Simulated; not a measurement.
# CaNi5: bonding charge in real space, part 3 of 3

For CaNi5 at its listed geometry, this session asks how the density differs from that of free atoms, which states sit where, how the density follows a moved atom, where an added electron goes and how compression changes the bonding charge.

DFT PBE, scalar-relativistic, plane waves, PAW. The steps go on from the part before.

### Step 7. The cell at 85 % of its volume

Fractional coordinates and the k mesh are kept.

Input file input.yaml:

```yaml
crystal:
  lattice:
    - [4.617871395, 0.0, 0.0]
    - [-2.3089356976, 3.9991939395, 0.0]
    - [0.0, 0.0, 3.6896741791]
  atoms:
    - { symbol: Ca, position: [0.0, 0.0, 0.0], spin: -0.03 }
    - { symbol: Ni, position: [0.5, 0.0, 0.5], spin: 0.51 }
    - { symbol: Ni, position: [0.5, 0.5, 0.5], spin: 0.51 }
    - { symbol: Ni, position: [0.0, 0.5, 0.5], spin: 0.51 }
    - { symbol: Ni, position: [0.33333333, 0.66666667, 0.0], spin: 0.45 }
    - { symbol: Ni, position: [0.66666667, 0.33333333, 0.0], spin: 0.45 }
magnetization:
  spin_polarized: true
basis:
  ecutwfc: 420
  fft_grid_basis: typed
kpoints:
  mp_grid: { grid: [9, 9, 10] }
hamiltonian:
  xc: pbe
  pseudopotentials: { kind: paw }
scf:
  occupations: { method: gaussian, width: 0.05 }
output:
  forces: true
  stress: true
  eigenvalues: true
  bader: true
  write_density: true
  volumetric_format: npy
  populations: true
  elf: true
```

Run with:

```bash
dft run input.yaml --threads 2 --pin off --max-ram 4096MiB --backend cpu --events-out ev --progress --plain --runs-dir out
```

Log:

```text
Warning: RAYON_NUM_THREADS=2 ignored (pool sized by the plan → 2); use --threads N
Engine: dft, aarch64-unknown-linux-gnu
Pseudopotentials: kind: paw
Pseudopotential: Ca, paw, valence charge 10, recommended cutoff 420 eV (normal), Ca.paw
Pseudopotential: Ni, paw, valence charge 18, recommended cutoff 420 eV (normal), Ni.paw
Functional definition: PBE
  parameter kappa = 0.804
  parameter beta = 0.06672455060314922
  exchange = pbe_x(kappa = kappa, mu = beta*pi^2/3)
  correlation = pbe_c(beta = beta)
Crystal: 6 atoms, lattice volume = 68.140 Å³
Basis set: ecut = 420 eV, 1339 PW (Γ), exchange–correlation on 64×64×50 points (8 copies of the dense FFT grid, shifted against one another)
Bands: 62, of which v1, the nominal top of the filled ones, is band 50 counted from 1 (49 counted from 0)
Symmetry: 24 space group operations
Space group: P6/mmm (ITA 191), of the structure as read, at distance tolerance 4.1e-5 Å
Magnetic group: BNS 191.233 (UNI 1463), of the structure as read, at distance tolerance 4.1e-5 Å
k-points: 72 of 810
Non-local potential: Ca, projectors of the file, l = 0: 3, l = 1: 2, l = 2: 2
Non-local potential: Ni, projectors of the file, l = 0: 3, l = 1: 2, l = 2: 3, l = 3: 1
PAW form: soft (Blöchl's): semilocal exchange-correlation on the pseudo side does not see the compensation charge
PAW one-centre angular grid: Ca, 110 points (default); XC on 64 Gauss nodes
PAW one-centre angular grid: Ni, 590 points (default); XC on 64 Gauss nodes
Initial density: superposition of atomic densities (chi_scale 0.1, normalization cell, long waves kept (reshape's long-wave potential 0.00 eV rms))
Starting moments: Σ|m| = 2.46 μB on 6 of 6 sites
Initial wavefunctions: pseudopotential atomic-orbital guess
Functional: x = pbe(κ = 0.804, μ = 0.2195149727645171), c = pbe(β = 0.06672455060314922)
SCF iter   1: F=—  HF=-31015.918896 eV  |F-HF|=—  |Δ(HF+E_count)|=         —  Δρ=1.49e-1 (↑1.49e-1 ↓7.38e-2)  dr2=2.44e1  dr2_m=1.11e0  M=0.584 μB ∫|m|=0.764 μB  β_m=0.30  ethr=3.10e-3  ⟨swp⟩=7.4  Hψ=38054  notcnv=0  defer=32
Mixer restart at iter 1: flushing history
preconditioner: auto → Kerker (q_TF=auto, 2.908 Å⁻¹)  [metal: Δε(μ)=0.006 eV  Ē_g=8.563 eV  σ=0.050 eV  W_gap=0.07  n_scr=26 (ndim 8)  ℏωp=34.3 eV  f_vac=0.000  D(μ)=7.54/eV (n_scr^D=94)]
spin=Collinear: Kerker preconditioning applied to the charge; magnetization (m = ρ↑ − ρ↓) channel mixes plain (no charge-response kernel on spin).
SCF iter   2: F=—  HF=-31008.088592 eV  |F-HF|=—  |Δ(HF+E_count)|=    7.83e0  Δρ=4.69e-2 (↑3.79e-2 ↓4.69e-2)  dr2=6.69e-1  dr2_m=8.37e-1  M=0.362 μB ∫|m|=0.501 μB  β_m=0.31  ethr=3.10e-3  ⟨swp⟩=3.0  Hψ=18636  notcnv=0  defer=597
SCF iter   3: F=—  HF=-31010.072769 eV  |F-HF|=—  |Δ(HF+E_count)|=    1.98e0  Δρ=3.98e-2 (↑2.35e-2 ↓3.98e-2)  dr2=3.56e-1  dr2_m=4.74e-1  M=0.307 μB ∫|m|=0.420 μB  β_m=0.66  ethr=6.69e-4  ⟨swp⟩=3.0  Hψ=15071  notcnv=0  defer=611
SCF iter   4: F=—  HF=-31014.461880 eV  |F-HF|=—  |Δ(HF+E_count)|=    4.39e0  Δρ=3.16e-2 (↑3.01e-2 ↓3.16e-2)  dr2=1.89e0  dr2_m=1.14e-3  M=0.338 μB ∫|m|=0.408 μB  β_m=0.79  ethr=3.56e-4  ⟨swp⟩=3.0  Hψ=17041  notcnv=0  defer=609
SCF iter   5: F=—  HF=-31014.690092 eV  |F-HF|=—  |Δ(HF+E_count)|=   2.28e-1  Δρ=2.13e-2 (↑1.76e-2 ↓2.13e-2)  dr2=7.84e-1  dr2_m=9.04e-3  M=0.340 μB ∫|m|=0.420 μB  β_m=0.58  ethr=3.56e-4  ⟨swp⟩=3.0  Hψ=17659  notcnv=0  defer=607
SCF iter   6: F=—  HF=-31014.628990 eV  |F-HF|=—  |Δ(HF+E_count)|=   6.11e-2  Δρ=7.16e-3 (↑3.14e-3 ↓7.16e-3)  dr2=1.05e-1  dr2_m=7.31e-3  M=0.346 μB ∫|m|=0.426 μB  β_m=0.66  ethr=3.56e-4  ⟨swp⟩=3.0  Hψ=15799  notcnv=0  defer=599
SCF iter   7: F=—  HF=-31014.655132 eV  |F-HF|=—  |Δ(HF+E_count)|=   2.61e-2  Δρ=3.28e-3 (↑2.38e-3 ↓3.28e-3)  dr2=4.55e-2  dr2_m=1.81e-3  M=0.347 μB ∫|m|=0.424 μB  β_m=0.83  ethr=1.05e-4  ⟨swp⟩=2.1  Hψ=11646  notcnv=0  defer=578
SCF iter   8: F=—  HF=-31014.646296 eV  |F-HF|=—  |Δ(HF+E_count)|=   8.84e-3  Δρ=1.35e-3 (↑9.06e-4 ↓1.35e-3)  dr2=4.07e-3  dr2_m=5.07e-5  M=0.322 μB ∫|m|=0.395 μB  β_m=0.91  ethr=4.55e-5  ⟨swp⟩=2.0  Hψ=13559  notcnv=0  defer=573
SCF iter   9: F=—  HF=-31014.645299 eV  |F-HF|=—  |Δ(HF+E_count)|=   9.98e-4  Δρ=1.02e-3 (↑1.02e-3 ↓6.78e-4)  dr2=1.52e-3  dr2_m=2.26e-5  M=0.313 μB ∫|m|=0.384 μB  β_m=0.96  ethr=4.07e-6  ⟨swp⟩=2.0  Hψ=13804  notcnv=0  defer=573
SCF iter  10: F=—  HF=-31014.645653 eV  |F-HF|=—  |Δ(HF+E_count)|=   3.54e-4  Δρ=6.80e-4 (↑6.80e-4 ↓4.18e-4)  dr2=5.81e-4  dr2_m=1.30e-5  M=0.310 μB ∫|m|=0.379 μB  β_m=0.98  ethr=1.52e-6  ⟨swp⟩=1.1  Hψ=8981  notcnv=0  defer=573
SCF iter  11: F=—  HF=-31014.645619 eV  |F-HF|=—  |Δ(HF+E_count)|=   3.43e-5  Δρ=1.25e-4 (↑1.25e-4 ↓4.17e-5)  dr2=9.29e-6  dr2_m=2.80e-6  M=0.307 μB ∫|m|=0.375 μB  β_m=0.99  ethr=5.81e-7  ⟨swp⟩=2.0  Hψ=11691  notcnv=0  defer=573
SCF iter  12: F=—  HF=-31014.645619 eV  |F-HF|=—  |Δ(HF+E_count)|=   3.29e-8  Δρ=9.13e-5 (↑9.13e-5 ↓4.08e-5)  dr2=8.24e-6  dr2_m=4.74e-7  M=0.305 μB ∫|m|=0.373 μB  β_m=0.99  ethr=9.29e-9  ⟨swp⟩=2.0  Hψ=12547  notcnv=0  defer=573
SCF iter  13: F=—  HF=-31014.645618 eV  |F-HF|=—  |Δ(HF+E_count)|=   5.35e-7  Δρ=2.09e-5 (↑2.09e-5 ↓7.58e-6)  dr2=3.72e-7  dr2_m=5.35e-8  M=0.305 μB ∫|m|=0.372 μB  β_m=1.00  ethr=8.24e-9  ⟨swp⟩=2.2  Hψ=12391  notcnv=0  defer=573
SCF iter  14: F=—  HF=-31014.645618 eV  |F-HF|=—  |Δ(HF+E_count)|=   1.29e-7  Δρ=9.47e-6 (↑9.47e-6 ↓8.71e-6)  dr2=1.26e-7  dr2_m=4.70e-10  M=0.304 μB ∫|m|=0.371 μB  β_m=0.89  ethr=3.72e-10  ⟨swp⟩=2.0  Hψ=13741  notcnv=0  defer=573
SCF iter  15: F=—  HF=-31014.645618 eV  |F-HF|=—  |Δ(HF+E_count)|=   2.44e-8  Δρ=2.55e-6 (↑1.73e-6 ↓2.55e-6)  dr2=8.88e-9  dr2_m=4.05e-10  M=0.304 μB ∫|m|=0.371 μB  β_m=0.94  ethr=1.26e-10  ⟨swp⟩=2.0  Hψ=12545  notcnv=0  defer=573
SCF iter  16: F=-31014.645618 eV  HF=-31014.645618 eV  |F-HF|=2.01e-9  |Δ(HF+E_count)|=  3.89e-10  Δρ=1.33e-6 (↑1.33e-6 ↓1.03e-6)  dr2=2.81e-9  dr2_m=3.16e-11  M=0.304 μB ∫|m|=0.371 μB  ethr=8.88e-12  ⟨swp⟩=7.7  Hψ=35688  notcnv=0
SCF 1 converged in 16 iterations: F = -31014.645618 eV  dr2 = 2.81e-9
SCF converged after 16 iterations
Magnetization: 0.3042 μB (50.1521 up, 49.8479 down)
Absolute magnetization: 0.3714 μB (∫|ρ↑−ρ↓|, with the PAW one-centre terms)
Spin contamination: 0.0027 ħ² per cell (⟨S²⟩ above its minimum at these occupations)
Per-site moments (μB) at R_I (Å): [(-0.004472410473131793, 1.099778333359679), (0.0684735411463566, 0.9388780226422772), (0.06847354114635598, 0.9388780226422772), (0.06847354114635625, 0.9388780226422772), (0.06526928659390364, 0.9388780226422772), (0.06526928659390425, 0.9388780226422772)]
Free energy (F): -31014.645618 eV
Harris-Foulkes:  -31014.645618 eV  (|F-HF|=2.01e-9)
Internal energy: -31014.637964 eV  (E = F + TS)
E sigma→0 (E₀):  -31014.641791 eV
Entropy (-TS):   -0.007654 eV (-1.276 meV/atom)
Fermi energy:    17.998672 eV
--- Per-component energies (eV) ---
  E_band       = -1467.498917
  E_kinetic    = 1719.084927
  E_local      = -20131.044670  (includes V_loc(G=0)·N_el)
  E_nonlocal   = 3238.898385
  E_hartree    = 8562.247107
  E_xc         = -571.862197
  E_vxc        = -732.280651  (∫ρ·V_xc dr)
  E_paw        = -9004.889332  (= ΣΔE_a)
  E_vpaw       = -2686.660230  (= ΣTr[D̂ρ^β])
  E_aug_tail   = 0.002228  (compensation charges beyond the density's cutoff)
  E_ewald      = -14827.074413
  E_smearing   = -0.007654  (= −TS)
  E_closure    = 0.000000  (closes the sum)
  Σ components = -31014.645618   (vs F -31014.645618, Δ=0.00e0)
--- Forces (eV/Å), atoms counted from 1 ---
  atom   1  Ca     0.00000000     0.00000000     0.00000000
  atom   2  Ni    -0.00000000    -0.00000000     0.00000000
  atom   3  Ni     0.00000000     0.00000000     0.00000000
  atom   4  Ni    -0.00000000     0.00000000     0.00000000
  atom   5  Ni     0.00000000    -0.00000000     0.00000000
  atom   6  Ni    -0.00000000     0.00000000     0.00000000
  max |Σ_I F_I| component: 2.52e-29 eV/Å
--- Stress (GPa, compression-positive) ---
       36.417543      -0.000000       0.000000
        0.000000      36.417543       0.000000
        0.000000       0.000000      42.913321
  P = ⅓ Tr σ = 38.5828 GPa (385.828 kbar)
--- Band table (eV; the first three rows and the last of 144) ---
  k-point 0 ↑: bands = ["-85.3656", "-85.3134", "-85.3134", "-85.0993", "-85.0986", "-46.1202", "-46.0174", "-45.8568", "-45.8568", "-45.7841", "-45.7571", "-45.7571", "-45.5671", "-45.5264", "-45.5264", "-45.4272", "-45.4036", "-45.4036", "-45.3535", "-45.3535", "-21.1650", "-2.3941", "-2.3941", "-2.2365", "9.3176", "12.7488", "14.1196", "14.1456", "14.1456", "14.1645", "14.1645", "14.4075", "14.5322", "14.5322", "14.8240", "15.5773", "15.5773", "16.1437", "16.1437", "16.5528", "16.5528", "16.5806", "17.0523", "17.0558", "17.0558", "17.4155", "17.4155", "18.2442", "18.2638", "18.2638", "19.7643", "19.8852", "20.4097", "20.4097", "21.1720", "21.1720", "21.6225", "24.0011", "24.0011", "27.5469", "27.5469", "28.1494"]
  k-point 1 ↑: bands = ["-85.3649", "-85.3134", "-85.3134", "-85.0993", "-85.0993", "-46.1301", "-46.0066", "-45.8558", "-45.8558", "-45.7740", "-45.7619", "-45.7619", "-45.5784", "-45.5264", "-45.5264", "-45.4272", "-45.3987", "-45.3987", "-45.3546", "-45.3546", "-21.1638", "-2.3927", "-2.3927", "-2.2554", "9.4441", "12.7880", "13.8064", "14.0825", "14.0825", "14.2143", "14.2143", "14.4386", "14.5733", "14.5733", "15.2324", "15.6623", "15.6623", "16.0005", "16.0005", "16.5145", "16.7311", "16.7311", "17.0467", "17.0605", "17.0605", "17.4283", "17.4283", "18.1069", "18.1069", "18.2443", "19.2222", "19.7337", "20.3400", "20.3400", "21.0458", "21.0458", "22.0223", "24.2730", "24.2730", "27.5002", "27.5002", "28.5230"]
  k-point 2 ↑: bands = ["-85.3631", "-85.3134", "-85.3134", "-85.1011", "-85.0993", "-46.1536", "-45.9752", "-45.8530", "-45.8530", "-45.7738", "-45.7738", "-45.7498", "-45.6109", "-45.5264", "-45.5264", "-45.4272", "-45.3866", "-45.3866", "-45.3576", "-45.3576", "-21.1605", "-2.3892", "-2.3892", "-2.3044", "9.8136", "12.8845", "13.3894", "13.9412", "13.9412", "14.3553", "14.3553", "14.5101", "14.6935", "14.6935", "15.8042", "15.8042", "15.8359", "15.8359", "15.9246", "16.3302", "17.0317", "17.0317", "17.0321", "17.0722", "17.0722", "17.4982", "17.4982", "17.7022", "17.7022", "17.9967", "18.2444", "19.6333", "20.1312", "20.1312", "20.7561", "20.7561", "22.7046", "24.9606", "24.9606", "27.3423", "27.3423", "28.6624"]
  k-point 71 ↓: bands = ["-85.2488", "-85.2488", "-85.2263", "-85.0204", "-85.0204", "-45.9513", "-45.9513", "-45.7268", "-45.7176", "-45.7132", "-45.7132", "-45.6206", "-45.6206", "-45.4787", "-45.4113", "-45.4113", "-45.2906", "-45.2906", "-45.2906", "-45.2885", "-21.1534", "-2.4184", "-2.4021", "-2.4021", "13.2129", "13.2129", "13.4324", "13.4324", "14.0585", "14.3370", "14.7380", "14.8241", "14.8241", "15.0607", "15.0607", "15.6948", "15.6948", "15.8492", "15.8492", "16.0375", "16.2694", "16.5609", "16.7278", "16.7278", "17.0301", "17.3423", "17.3484", "17.3484", "17.3574", "17.9362", "17.9362", "18.8734", "18.8734", "19.6077", "20.1639", "23.5586", "23.5586", "23.6199", "23.6199", "25.1744", "29.0459", "29.0459"]
--- Löwdin populations: 6 sites ---
  site symbol       q [e]    m [muB]
     0     Ca      8.6386    -0.0027
     1     Ni     17.9786     0.0666
     2     Ni     17.9786     0.0666
     3     Ni     17.9786     0.0666
     4     Ni     17.9813     0.0634
     5     Ni     17.9813     0.0634
  spilling = 0.014629 (of n_electrons = 100.000000)
--- Bader charges: 6 sites ---
  site symbol  charge [e]  shift [e]    m [muB]
     0     Ca      1.2247     0.0004    -0.0064
     1     Ni     -0.2567     0.0001     0.0628
     2     Ni     -0.2567     0.0001     0.0628
     3     Ni     -0.2567     0.0001     0.0628
     4     Ni     -0.2273     0.0001     0.0611
     5     Ni     -0.2273     0.0001     0.0611
  estimated error of the sums over rays = 5.5e-4 e
```

Run time: 2 min. Hardware: 2 threads of Arm Neoverse N1, shared host; peak memory 0.69 GiB.

Deformation density at this volume.

Deformation density in a lattice plane of the grid's cell (edges 4.62 and 4.62 Å, at 0.000 of the third edge), which holds Ca and Ni.

Values in 10⁻³ e/Å³, 12 rows by 12 columns:
```
-16.29  16.58  -9.31 -15.39  -4.50   2.69   2.84  -4.82 -15.46  -9.74  16.96 -14.55
 12.07  -9.31 -15.57   3.17  36.83  58.29  30.79   1.73 -16.04 -10.41  12.11  16.96
-16.42 -15.39   3.17  90.60 279.66 291.05  70.31   2.22 -15.49 -17.10 -10.41  -9.74
-11.03  -4.50  36.83 279.66 263.73 284.98  30.79  -4.32 -11.02 -15.49 -16.04 -15.46
 -0.01   2.69  58.29 291.05 284.98  60.89   2.84  -0.11  -4.32   2.22   1.73  -4.82
  4.09   2.84  30.79  70.31  30.79   2.84   4.09   2.84  30.79  70.31  30.79   2.84
 -0.01  -4.82   1.73   2.22  -4.32  -0.11   2.84  60.89 284.98 291.05  58.29   2.69
-11.03 -15.46 -16.04 -15.49 -11.02  -4.32  30.79 284.98 263.73 279.66  36.83  -4.50
-16.42  -9.74 -10.41 -17.10 -15.49   2.22  70.31 291.05 279.66  90.60   3.17 -15.39
 12.07  16.96  12.11 -10.41 -16.04   1.73  30.79  58.29  36.83   3.17 -15.57  -9.31
-16.29 -14.55  16.96  -9.74 -15.46  -4.82   2.84   2.69  -4.50 -15.39  -9.31  16.58
-56.70 -16.29  12.07 -16.42 -11.03  -0.01   4.09  -0.01 -11.03 -16.42  12.07 -16.29
```
Columns run along the first of these edges and rows up along the second, over one cell in 12 and 12 even steps from the bottom left corner. Atoms in the plane (fractional): Ca at (0.00, 0.00), Ni at (0.33, 0.67), Ni at (0.67, 0.33).

*Where does charge go when the atoms form this crystal?*

- Ni–Ni (2.28 Å): Δρ is +0.03 e/Å³ at the midpoint.
- Ca–Ni (2.67 Å): Δρ is −0.02 e/Å³ at the midpoint.
- Ca–Ni (2.96 Å): Δρ is −0.02 e/Å³ at the midpoint.
- Outside the cores the largest gain is 0.04 e/Å³, 1.3 Å from a Ni nucleus, and the largest loss 0.04 e/Å³, 1.5 Å from a Ca nucleus.
- In all about 0.12 e an atom is rearranged against the free atoms.
- Bader charges: Ca +1.23 and Ni −0.25 e.

### Step 8. What came out

What follows sums up all 3 parts.

| quantity | value |
| --- | --- |
| gap on the mesh | none (metal) |
| pressure | 4.8 GPa |
| Bader charges | Ca +1.30, Ni -0.27 to -0.25 e |
| moment | 2.21 μB/cell |
| the states at the Fermi level | Ni 3d (90 %) |
| stiffness against the shift of Ni4 | 10.8 eV/Å² |
| at 85 % volume | 38.6 GPa, gap none (metal), Bader Ca +1.23, Ni -0.26 to -0.23 e |

What this shows: Ni–Ni (2.40 Å): Δρ is +0.02 e/Å³ at the midpoint. Ca–Ni (2.81 Å): Δρ is −0.02 e/Å³ at the midpoint. In space (atomic cells sized by Bader volumes, not orbital character) the change of density that the added electron brings, screening included, divides as Ni about 85 % and Ca about 15 %; this need not match the band edge's orbital character. Ni–Ni goes from 2.40 to 2.28 Å with the volume, and the deformation density at its midpoint from +0.02 to +0.03 e/Å³.

In a charged cell the pressure and stress hold a term of the neutralising background, so they aren't those of the solid.
